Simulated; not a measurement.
**WN (doublet): PBE, r2SCAN, PBE0, B3LYP, CAM-B3LYP, wB97M-V, B2PLYP, RPA-PBE over vertical spin and charge gaps, def2-TZVPP**

How well do these functionals follow the top wave-function level for WN (doublet) over vertical spin and charge gaps?

Program: an electronic-structure code, Gaussian basis. Level of theory: def2-TZVPP, all electrons in the functionals, frozen cores in the correlation of double hybrids and RPA. These are calculated values, not measurements.

Plan: PBE, r2SCAN, PBE0, B3LYP, CAM-B3LYP, wB97M-V, B2PLYP, RPA-PBE, at charge 0, doublet; charge 0, quartet; charge 1, singlet; charge 1, triplet (not every functional at every point).

7 further runs of the same task are left out: 4 for a known fault of the program, 3 set aside as unsound or not needed.

### Step 1. What is computed

The geometry is a PBE0/def2-TZVP stationary point (not a proven minimum). No spin-orbit coupling is included. Elements past krypton take def2 core potentials.

2 atoms, charge 0, spin multiplicity 2.

Atoms are counted from 1 here; the program's logs count them from 0.

Bond lengths: W1–N2 1.646 Å.

No dispersion term is added; wB97M-V holds VV10 nonlocal correlation. B3LYP takes the VWN-RPA correlation.

The geometry shown and the zero of energy belong to the point charge 0, doublet. The yardstick, UCCSD(T), and other wave-function levels (R restricted, U unrestricted, valence and pair active spaces) come from earlier runs.

### Step 2. PBE, charge 0, doublet

File in.yaml:

```yaml
crystal:
  periodic: [false, false, false]
  atoms:
    - {symbol: W, position_ang: [0.000000, 0.000000, 0.000000]}
    - {symbol: N, position_ang: [0.000000, 0.000000, 1.646222]}
basis:
  gaussian: {orbitals: def2-TZVPP}
magnetization: {spin_polarized: true, initial_magnetization: 1}
hamiltonian: {xc: {name: PBE}}
output: {orbitals: {seedname: orbitals}}
```

The run is started by

```bash
$ dft run in.yaml --threads 1 --pin off --events-out ev --progress --plain --max-ram 2816MiB --backend cpu
```

Standard output, cut to the lines that bear on the results:

```text
Functional definition: PBE
  name "PBE"
  cite "Perdew, Burke & Ernzerhof, Phys. Rev. Lett. 77, 3865 (1996) doi:10.1103/PhysRevLett.77.3865"
  parent pbe
[...]
490 factors; their error is unknown
[...]
mean field -3312.77109089 eV, -121.7420921134 hartree, gradient 2.2e-5 eV, S^2 1.482306; 11 other end points of the search recorded, 0 dependent functions left out
reference -3312.77112351 eV, -121.7420933121 hartree; 11, 10 occupied and 76, 77 virtual orbitals, 490 factors
Total energy: -3312.77112351 eV, -121.7420933121 hartree
```

It took 14 s on 1 thread of AMD EPYC 7R13, shared host.

From the report: ⟨S²⟩ of the determinant 1.482 (pure doublet: 0.75). The determinant is far from a pure spin state, so its energy mixes those of several spin states (harmless only where they are near-degenerate, as at dissociation).

### Step 3. PBE, charge 0, quartet

Changes to in.yaml since step 2:

```diff
@@ -7,3 +7,3 @@
   gaussian: {orbitals: def2-TZVPP}
-magnetization: {spin_polarized: true, initial_magnetization: 1}
+magnetization: {spin_polarized: true, initial_magnetization: 3}
 hamiltonian: {xc: {name: PBE}}
```

Same command.

Standard output, cut to the lines that bear on the results:

```text
Functional definition: PBE
  name "PBE"
  cite "Perdew, Burke & Ernzerhof, Phys. Rev. Lett. 77, 3865 (1996) doi:10.1103/PhysRevLett.77.3865"
  parent pbe
[...]
490 factors; their error is unknown
[...]
mean field -3313.09752623 eV, -121.7540883907 hartree, gradient 4.8e-6 eV, S^2 3.793037; 0 other end points of the search recorded, 0 dependent functions left out
reference -3313.09756426 eV, -121.7540897885 hartree; 12, 9 occupied and 75, 78 virtual orbitals, 490 factors
Total energy: -3313.09756426 eV, -121.7540897885 hartree
```

Run time: 1.6 s. Hardware: 1 thread of AMD EPYC 7R13, shared host.

From the report: ⟨S²⟩ of the determinant 3.793 (pure quartet: 3.75).

From charge 0, doublet: -31.5 kJ/mol.

### Step 4. PBE, charge 1, singlet

Changes to in.yaml since step 3:

```diff
@@ -7,3 +7,4 @@
   gaussian: {orbitals: def2-TZVPP}
-magnetization: {spin_polarized: true, initial_magnetization: 3}
+total_charge: 1
+magnetization: {spin_polarized: true, initial_magnetization: 0}
 hamiltonian: {xc: {name: PBE}}
```

Launched as before.

Standard output, cut to the lines that bear on the results:

```text
Functional definition: PBE
  name "PBE"
  cite "Perdew, Burke & Ernzerhof, Phys. Rev. Lett. 77, 3865 (1996) doi:10.1103/PhysRevLett.77.3865"
  parent pbe
[...]
490 factors; their error is unknown
[...]
mean field -3304.09058009 eV, -121.4230892252 hartree, gradient 1.0e-5 eV, S^2 0.986195; 10 other end points of the search recorded, 0 dependent functions left out
reference -3304.09061308 eV, -121.4230904376 hartree; 10, 10 occupied and 77, 77 virtual orbitals, 490 factors
Total energy: -3304.09061308 eV, -121.4230904376 hartree
```

Wall time 12 s (1 thread of AMD EPYC 7R13, shared host).

From the report: ⟨S²⟩ of the determinant 0.986 (pure singlet: 0.00). The determinant is far from a pure spin state, so its energy mixes those of several spin states (harmless only where they are near-degenerate, as at dissociation).

From charge 0, doublet: +837.5 kJ/mol.

### Step 5. PBE, charge 1, triplet

Changes to in.yaml since step 4:

```diff
@@ -8,3 +8,3 @@
 total_charge: 1
-magnetization: {spin_polarized: true, initial_magnetization: 0}
+magnetization: {spin_polarized: true, initial_magnetization: 2}
 hamiltonian: {xc: {name: PBE}}
```

The command is unchanged.

Standard output, cut to the lines that bear on the results:

```text
Functional definition: PBE
  name "PBE"
  cite "Perdew, Burke & Ernzerhof, Phys. Rev. Lett. 77, 3865 (1996) doi:10.1103/PhysRevLett.77.3865"
  parent pbe
[...]
490 factors; their error is unknown
[...]
mean field -3304.35796504 eV, -121.4329154410 hartree, gradient 2.8e-6 eV, S^2 2.033965; 7 other end points of the search recorded, 0 dependent functions left out
reference -3304.35800215 eV, -121.4329168046 hartree; 11, 9 occupied and 76, 78 virtual orbitals, 490 factors
Total energy: -3304.35800215 eV, -121.4329168046 hartree
```

Wall time 6.5 s (1 thread of AMD EPYC 7R13, shared host).

From the report: ⟨S²⟩ of the determinant 2.034 (pure triplet: 2.00).

From charge 0, doublet: +811.7 kJ/mol.

### Step 6. r2SCAN, charge 0, doublet

File in.yaml:

```yaml
crystal:
  periodic: [false, false, false]
  atoms:
    - {symbol: W, position_ang: [0.000000, 0.000000, 0.000000]}
    - {symbol: N, position_ang: [0.000000, 0.000000, 1.646222]}
basis:
  gaussian: {orbitals: def2-TZVPP}
magnetization: {spin_polarized: true, initial_magnetization: 1}
hamiltonian: {xc: {name: r2SCAN}}
output: {forces: true}
```

Same command.

Standard output, cut to the lines that bear on the results:

```text
Functional definition: r2SCAN
  name "r2SCAN"
  cite "Furness, Kaplan, Ning, Perdew & Sun, J. Phys. Chem. Lett. 11, 8208 (2020) doi:10.1021/acs.jpclett.0c02405"
  cite "Furness, Kaplan, Ning, Perdew & Sun, J. Phys. Chem. Lett. 11, 9248 (2020) doi:10.1021/acs.jpclett.0c03077"
  parent r2scan
[...]
490 factors; their error is unknown
[...]
mean field -3313.38059371 eV, -121.7644909288 hartree, gradient 3.4e-5 eV, S^2 1.599476; 8 other end points of the search recorded, 0 dependent functions left out
[...]
reference -3313.38061006 eV, -121.7644915297 hartree; 11, 10 occupied and 76, 77 virtual orbitals, 490 factors
Total energy: -3313.38061006 eV, -121.7644915297 hartree
Atom 0 at     0.000000     0.000000     0.000000 Å, force     0.000000    -0.000000    -0.512689 eV/Å
Atom 1 at     0.000000     0.000000     1.646222 Å, force    -0.000000     0.000000     0.512689 eV/Å
Dipole moment:     0.000000     0.000000    -0.733728 e Å
```

It took 22 s on 1 thread of AMD EPYC 7R13, shared host.

From the report: ⟨S²⟩ of the determinant 1.599 (pure doublet: 0.75). The determinant is far from a pure spin state, so its energy mixes those of several spin states (harmless only where they are near-degenerate, as at dissociation).

### Step 7. r2SCAN, charge 0, quartet

Changes to in.yaml since step 6:

```diff
@@ -7,4 +7,3 @@
   gaussian: {orbitals: def2-TZVPP}
-magnetization: {spin_polarized: true, initial_magnetization: 1}
+magnetization: {spin_polarized: true, initial_magnetization: 3}
 hamiltonian: {xc: {name: r2SCAN}}
-output: {forces: true}
```

Same command.

Standard output, cut to the lines that bear on the results:

```text
Functional definition: r2SCAN
  name "r2SCAN"
  cite "Furness, Kaplan, Ning, Perdew & Sun, J. Phys. Chem. Lett. 11, 8208 (2020) doi:10.1021/acs.jpclett.0c02405"
  cite "Furness, Kaplan, Ning, Perdew & Sun, J. Phys. Chem. Lett. 11, 9248 (2020) doi:10.1021/acs.jpclett.0c03077"
  parent r2scan
[...]
490 factors; their error is unknown
[...]
mean field -3313.76905540 eV, -121.7787666328 hartree, gradient 3.4e-5 eV, S^2 3.833979; 0 other end points of the search recorded, 0 dependent functions left out
reference -3313.76907068 eV, -121.7787671943 hartree; 12, 9 occupied and 75, 78 virtual orbitals, 490 factors
Total energy: -3313.76907068 eV, -121.7787671943 hartree
```

It took 3.2 s on 1 thread of AMD EPYC 7R13, shared host.

From the report: ⟨S²⟩ of the determinant 3.834 (pure quartet: 3.75).

From charge 0, doublet: -37.5 kJ/mol.

### Step 8. r2SCAN, charge 1, singlet

Changes to in.yaml since step 7:

```diff
@@ -7,3 +7,5 @@
   gaussian: {orbitals: def2-TZVPP}
-magnetization: {spin_polarized: true, initial_magnetization: 3}
+total_charge: 1
+magnetization: {spin_polarized: true, initial_magnetization: 0}
 hamiltonian: {xc: {name: r2SCAN}}
+output: {forces: true}
```

Launched as before.

Standard output, cut to the lines that bear on the results:

```text
Functional definition: r2SCAN
  name "r2SCAN"
  cite "Furness, Kaplan, Ning, Perdew & Sun, J. Phys. Chem. Lett. 11, 8208 (2020) doi:10.1021/acs.jpclett.0c02405"
  cite "Furness, Kaplan, Ning, Perdew & Sun, J. Phys. Chem. Lett. 11, 9248 (2020) doi:10.1021/acs.jpclett.0c03077"
  parent r2scan
[...]
490 factors; their error is unknown
[...]
mean field -3304.68804368 eV, -121.4450456073 hartree, gradient 8.5e-8 eV, S^2 0.977732; 12 other end points of the search recorded, 0 dependent functions left out
[...]
reference -3304.68805596 eV, -121.4450460583 hartree; 10, 10 occupied and 77, 77 virtual orbitals, 490 factors
Total energy: -3304.68805596 eV, -121.4450460583 hartree
Atom 0 at     0.000000     0.000000     0.000000 Å, force     0.000000    -0.000000     0.658618 eV/Å
Atom 1 at     0.000000     0.000000     1.646222 Å, force    -0.000000     0.000000    -0.658618 eV/Å
Dipole moment:     0.000000     0.000000    -0.730987 e Å
```

Wall time 31 s (1 thread of AMD EPYC 7R13, shared host).

From the report: ⟨S²⟩ of the determinant 0.978 (pure singlet: 0.00). The determinant is far from a pure spin state, so its energy mixes those of several spin states (harmless only where they are near-degenerate, as at dissociation).

From charge 0, doublet: +838.7 kJ/mol.

### Step 9. r2SCAN, charge 1, triplet

Changes to in.yaml since step 8:

```diff
@@ -8,3 +8,3 @@
 total_charge: 1
-magnetization: {spin_polarized: true, initial_magnetization: 0}
+magnetization: {spin_polarized: true, initial_magnetization: 2}
 hamiltonian: {xc: {name: r2SCAN}}
```

Same command.

Standard output, cut to the lines that bear on the results:

```text
Functional definition: r2SCAN
  name "r2SCAN"
  cite "Furness, Kaplan, Ning, Perdew & Sun, J. Phys. Chem. Lett. 11, 8208 (2020) doi:10.1021/acs.jpclett.0c02405"
  cite "Furness, Kaplan, Ning, Perdew & Sun, J. Phys. Chem. Lett. 11, 9248 (2020) doi:10.1021/acs.jpclett.0c03077"
  parent r2scan
[...]
490 factors; their error is unknown
[...]
mean field -3305.00899252 eV, -121.4568402595 hartree, gradient 9.0e-6 eV, S^2 2.065411; 7 other end points of the search recorded, 0 dependent functions left out
[...]
reference -3305.00900580 eV, -121.4568407475 hartree; 11, 9 occupied and 76, 78 virtual orbitals, 490 factors
Total energy: -3305.00900580 eV, -121.4568407475 hartree
Atom 0 at     0.000000     0.000000     0.000000 Å, force     0.000000    -0.000000     0.614193 eV/Å
Atom 1 at     0.000000     0.000000     1.646222 Å, force    -0.000000     0.000000    -0.614193 eV/Å
Dipole moment:     0.000000     0.000000    -0.760764 e Å
```

It took 19 s on 1 thread of AMD EPYC 7R13, shared host.

From the report: ⟨S²⟩ of the determinant 2.065 (pure triplet: 2.00).

From charge 0, doublet: +807.7 kJ/mol.

### Step 10. PBE0, charge 0, doublet

File in.yaml:

```yaml
crystal:
  periodic: [false, false, false]
  atoms:
    - {symbol: W, position_ang: [0.000000, 0.000000, 0.000000]}
    - {symbol: N, position_ang: [0.000000, 0.000000, 1.646222]}
basis:
  gaussian: {orbitals: def2-TZVPP}
magnetization: {spin_polarized: true, initial_magnetization: 1}
hamiltonian: {xc: {name: PBE0}}
output: {forces: true, orbitals: {seedname: orbitals}}
```

The command is unchanged.

Standard output, cut to the lines that bear on the results:

```text
Functional definition: PBE0
  name "PBE0"
  cite "Adamo & Barone, J. Chem. Phys. 110, 6158 (1999) doi:10.1063/1.478522"
  cite "Perdew, Burke & Ernzerhof, Phys. Rev. Lett. 77, 3865 (1996) doi:10.1103/PhysRevLett.77.3865"
  parent pbe
[...]
555 factors; their error is unknown
[...]
mean field -3310.97240095 eV, -121.6759914772 hartree, gradient 1.3e-5 eV, S^2 1.510512; 5 other end points of the search recorded, 0 dependent functions left out
[...]
reference -3310.97242536 eV, -121.6759923743 hartree; 11, 10 occupied and 76, 77 virtual orbitals, 555 factors
Total energy: -3310.97242536 eV, -121.6759923743 hartree
Atom 0 at     0.000000     0.000000     0.000000 Å, force    -0.000000     0.000000     0.260822 eV/Å
Atom 1 at     0.000000     0.000000     1.646222 Å, force     0.000000    -0.000000    -0.260822 eV/Å
Dipole moment:     0.000000     0.000000    -0.736294 e Å
```

Run time: 5.5 s. Hardware: 1 thread of AMD EPYC 7R13, shared host.

From the report: ⟨S²⟩ of the determinant 1.511 (pure doublet: 0.75). The determinant is far from a pure spin state, so its energy mixes those of several spin states (harmless only where they are near-degenerate, as at dissociation).

### Step 11. PBE0, charge 0, quartet

File in.yaml:

```yaml
crystal:
  periodic: [false, false, false]
  atoms:
    - {symbol: W, position_ang: [0.000000, 0.000000, 0.000000]}
    - {symbol: N, position_ang: [0.000000, 0.000000, 1.646222]}
basis:
  gaussian: {orbitals: def2-TZVPP}
magnetization: {spin_polarized: true, initial_magnetization: 3}
hamiltonian: {xc: {name: PBE0}}
output: {orbitals: {seedname: orbitals}}
```

The command is unchanged.

Standard output, cut to the lines that bear on the results:

```text
Functional definition: PBE0
  name "PBE0"
  cite "Adamo & Barone, J. Chem. Phys. 110, 6158 (1999) doi:10.1063/1.478522"
  cite "Perdew, Burke & Ernzerhof, Phys. Rev. Lett. 77, 3865 (1996) doi:10.1103/PhysRevLett.77.3865"
  parent pbe
[...]
555 factors; their error is unknown
[...]
mean field -3311.42232510 eV, -121.6925258848 hartree, gradient 8.6e-5 eV, S^2 3.824667; 0 other end points of the search recorded, 0 dependent functions left out
reference -3311.42235359 eV, -121.6925269319 hartree; 12, 9 occupied and 75, 78 virtual orbitals, 555 factors
Total energy: -3311.42235359 eV, -121.6925269319 hartree
```

Wall time 1.6 s (1 thread of AMD EPYC 7R13, shared host).

From the report: ⟨S²⟩ of the determinant 3.825 (pure quartet: 3.75).

From charge 0, doublet: -43.4 kJ/mol.

### Step 12. PBE0, charge 1, singlet

File in.yaml:

```yaml
crystal:
  periodic: [false, false, false]
  atoms:
    - {symbol: W, position_ang: [0.000000, 0.000000, 0.000000]}
    - {symbol: N, position_ang: [0.000000, 0.000000, 1.646222]}
basis:
  gaussian: {orbitals: def2-TZVPP}
total_charge: 1
magnetization: {spin_polarized: true, initial_magnetization: 0}
hamiltonian: {xc: {name: PBE0}}
output: {forces: true, orbitals: {seedname: orbitals}}
```

Same command.

Standard output, cut to the lines that bear on the results:

```text
Functional definition: PBE0
  name "PBE0"
  cite "Adamo & Barone, J. Chem. Phys. 110, 6158 (1999) doi:10.1063/1.478522"
  cite "Perdew, Burke & Ernzerhof, Phys. Rev. Lett. 77, 3865 (1996) doi:10.1103/PhysRevLett.77.3865"
  parent pbe
[...]
555 factors; their error is unknown
[...]
mean field -3302.35299223 eV, -121.3592340493 hartree, gradient 6.6e-6 eV, S^2 0.966599; 5 other end points of the search recorded, 0 dependent functions left out
[...]
reference -3302.35301685 eV, -121.3592349539 hartree; 10, 10 occupied and 77, 77 virtual orbitals, 555 factors
Total energy: -3302.35301685 eV, -121.3592349539 hartree
Atom 0 at     0.000000     0.000000     0.000000 Å, force    -0.000000     0.000000     1.431114 eV/Å
Atom 1 at     0.000000     0.000000     1.646222 Å, force     0.000000    -0.000000    -1.431114 eV/Å
Dipole moment:     0.000000     0.000000    -0.760262 e Å
```

Wall time 9 s (1 thread of AMD EPYC 7R13, shared host).

From the report: ⟨S²⟩ of the determinant 0.967 (pure singlet: 0.00). The determinant is far from a pure spin state, so its energy mixes those of several spin states (harmless only where they are near-degenerate, as at dissociation).

From charge 0, doublet: +831.6 kJ/mol.

### Step 13. PBE0, charge 1, triplet

Changes to in.yaml since step 12:

```diff
@@ -8,3 +8,3 @@
 total_charge: 1
-magnetization: {spin_polarized: true, initial_magnetization: 0}
+magnetization: {spin_polarized: true, initial_magnetization: 2}
 hamiltonian: {xc: {name: PBE0}}
```

The command is unchanged.

Standard output, cut to the lines that bear on the results:

```text
Functional definition: PBE0
  name "PBE0"
  cite "Adamo & Barone, J. Chem. Phys. 110, 6158 (1999) doi:10.1063/1.478522"
  cite "Perdew, Burke & Ernzerhof, Phys. Rev. Lett. 77, 3865 (1996) doi:10.1103/PhysRevLett.77.3865"
  parent pbe
[...]
555 factors; their error is unknown
[...]
mean field -3302.72752247 eV, -121.3729977817 hartree, gradient 7.2e-8 eV, S^2 2.122414; 1 other end points of the search recorded, 0 dependent functions left out
[...]
reference -3302.72754418 eV, -121.3729985796 hartree; 11, 9 occupied and 76, 78 virtual orbitals, 555 factors
Total energy: -3302.72754418 eV, -121.3729985796 hartree
Atom 0 at     0.000000     0.000000     0.000000 Å, force    -0.000000     0.000000     1.675973 eV/Å
Atom 1 at     0.000000     0.000000     1.646222 Å, force     0.000000    -0.000000    -1.675973 eV/Å
Dipole moment:     0.000000     0.000000    -0.931335 e Å
```

Wall time 7.5 s (1 thread of AMD EPYC 7R13, shared host).

From the report: ⟨S²⟩ of the determinant 2.122 (pure triplet: 2.00).

From charge 0, doublet: +795.5 kJ/mol.

### Step 14. B3LYP, charge 0, doublet

File in.yaml:

```yaml
crystal:
  periodic: [false, false, false]
  atoms:
    - {symbol: W, position_ang: [0.000000, 0.000000, 0.000000]}
    - {symbol: N, position_ang: [0.000000, 0.000000, 1.646222]}
basis:
  gaussian: {orbitals: def2-TZVPP}
magnetization: {spin_polarized: true, initial_magnetization: 1}
hamiltonian: {xc: {name: B3LYP}}
```

Same command.

Standard output, cut to the lines that bear on the results:

```text
Functional definition: B3LYP
  name "B3LYP"
  cite "Stephens, Devlin, Chabalowski & Frisch, J. Phys. Chem. 98, 11623 (1994) doi:10.1021/j100096a001"
  cite "Becke, Phys. Rev. A 38, 3098 (1988) doi:10.1103/PhysRevA.38.3098"
  cite "Lee, Yang & Parr, Phys. Rev. B 37, 785 (1988) doi:10.1103/PhysRevB.37.785"
  cite "Vosko, Wilk & Nusair, Can. J. Phys. 58, 1200 (1980) doi:10.1139/p80-159"
[...]
535 factors; their error is unknown
[...]
mean field -3313.76255110 eV, -121.7785276040 hartree, gradient 2.7e-5 eV, S^2 1.387179; 5 other end points of the search recorded, 0 dependent functions left out
reference -3313.76272811 eV, -121.7785341092 hartree; 11, 10 occupied and 76, 77 virtual orbitals, 535 factors
Total energy: -3313.76272811 eV, -121.7785341092 hartree
```

Run time: 4.9 s. Hardware: 1 thread of AMD EPYC 7R13, shared host.

From the report: ⟨S²⟩ of the determinant 1.387 (pure doublet: 0.75). The determinant is far from a pure spin state, so its energy mixes those of several spin states (harmless only where they are near-degenerate, as at dissociation).

### Step 15. B3LYP, charge 0, quartet

Changes to in.yaml since step 14:

```diff
@@ -7,3 +7,3 @@
   gaussian: {orbitals: def2-TZVPP}
-magnetization: {spin_polarized: true, initial_magnetization: 1}
+magnetization: {spin_polarized: true, initial_magnetization: 3}
 hamiltonian: {xc: {name: B3LYP}}
```

The command is unchanged.

Standard output, cut to the lines that bear on the results:

```text
Functional definition: B3LYP
  name "B3LYP"
  cite "Stephens, Devlin, Chabalowski & Frisch, J. Phys. Chem. 98, 11623 (1994) doi:10.1021/j100096a001"
  cite "Becke, Phys. Rev. A 38, 3098 (1988) doi:10.1103/PhysRevA.38.3098"
  cite "Lee, Yang & Parr, Phys. Rev. B 37, 785 (1988) doi:10.1103/PhysRevB.37.785"
  cite "Vosko, Wilk & Nusair, Can. J. Phys. 58, 1200 (1980) doi:10.1139/p80-159"
[...]
535 factors; their error is unknown
[...]
mean field -3313.97085604 eV, -121.7861826695 hartree, gradient 4.9e-5 eV, S^2 3.792183; 0 other end points of the search recorded, 0 dependent functions left out
reference -3313.97103766 eV, -121.7861893437 hartree; 12, 9 occupied and 75, 78 virtual orbitals, 535 factors
Total energy: -3313.97103766 eV, -121.7861893437 hartree
```

Run time: 2.2 s. Hardware: 1 thread of AMD EPYC 7R13, shared host.

From the report: ⟨S²⟩ of the determinant 3.792 (pure quartet: 3.75).

From charge 0, doublet: -20.1 kJ/mol.

### Step 16. B3LYP, charge 1, singlet

Changes to in.yaml since step 15:

```diff
@@ -7,3 +7,4 @@
   gaussian: {orbitals: def2-TZVPP}
-magnetization: {spin_polarized: true, initial_magnetization: 3}
+total_charge: 1
+magnetization: {spin_polarized: true, initial_magnetization: 0}
 hamiltonian: {xc: {name: B3LYP}}
```

Launched as before.

Standard output, cut to the lines that bear on the results:

```text
Functional definition: B3LYP
  name "B3LYP"
  cite "Stephens, Devlin, Chabalowski & Frisch, J. Phys. Chem. 98, 11623 (1994) doi:10.1021/j100096a001"
  cite "Becke, Phys. Rev. A 38, 3098 (1988) doi:10.1103/PhysRevA.38.3098"
  cite "Lee, Yang & Parr, Phys. Rev. B 37, 785 (1988) doi:10.1103/PhysRevB.37.785"
  cite "Vosko, Wilk & Nusair, Can. J. Phys. 58, 1200 (1980) doi:10.1139/p80-159"
[...]
535 factors; their error is unknown
[...]
mean field -3305.05728431 eV, -121.4586149500 hartree, gradient 1.0e-5 eV, S^2 0.972403; 5 other end points of the search recorded, 0 dependent functions left out
reference -3305.05746379 eV, -121.4586215457 hartree; 10, 10 occupied and 77, 77 virtual orbitals, 535 factors
Total energy: -3305.05746379 eV, -121.4586215457 hartree
```

Wall time 9 s (1 thread of AMD EPYC 7R13, shared host).

From the report: ⟨S²⟩ of the determinant 0.972 (pure singlet: 0.00). The determinant is far from a pure spin state, so its energy mixes those of several spin states (harmless only where they are near-degenerate, as at dissociation).

From charge 0, doublet: +839.9 kJ/mol.

(Continued in part 2 of 3.)
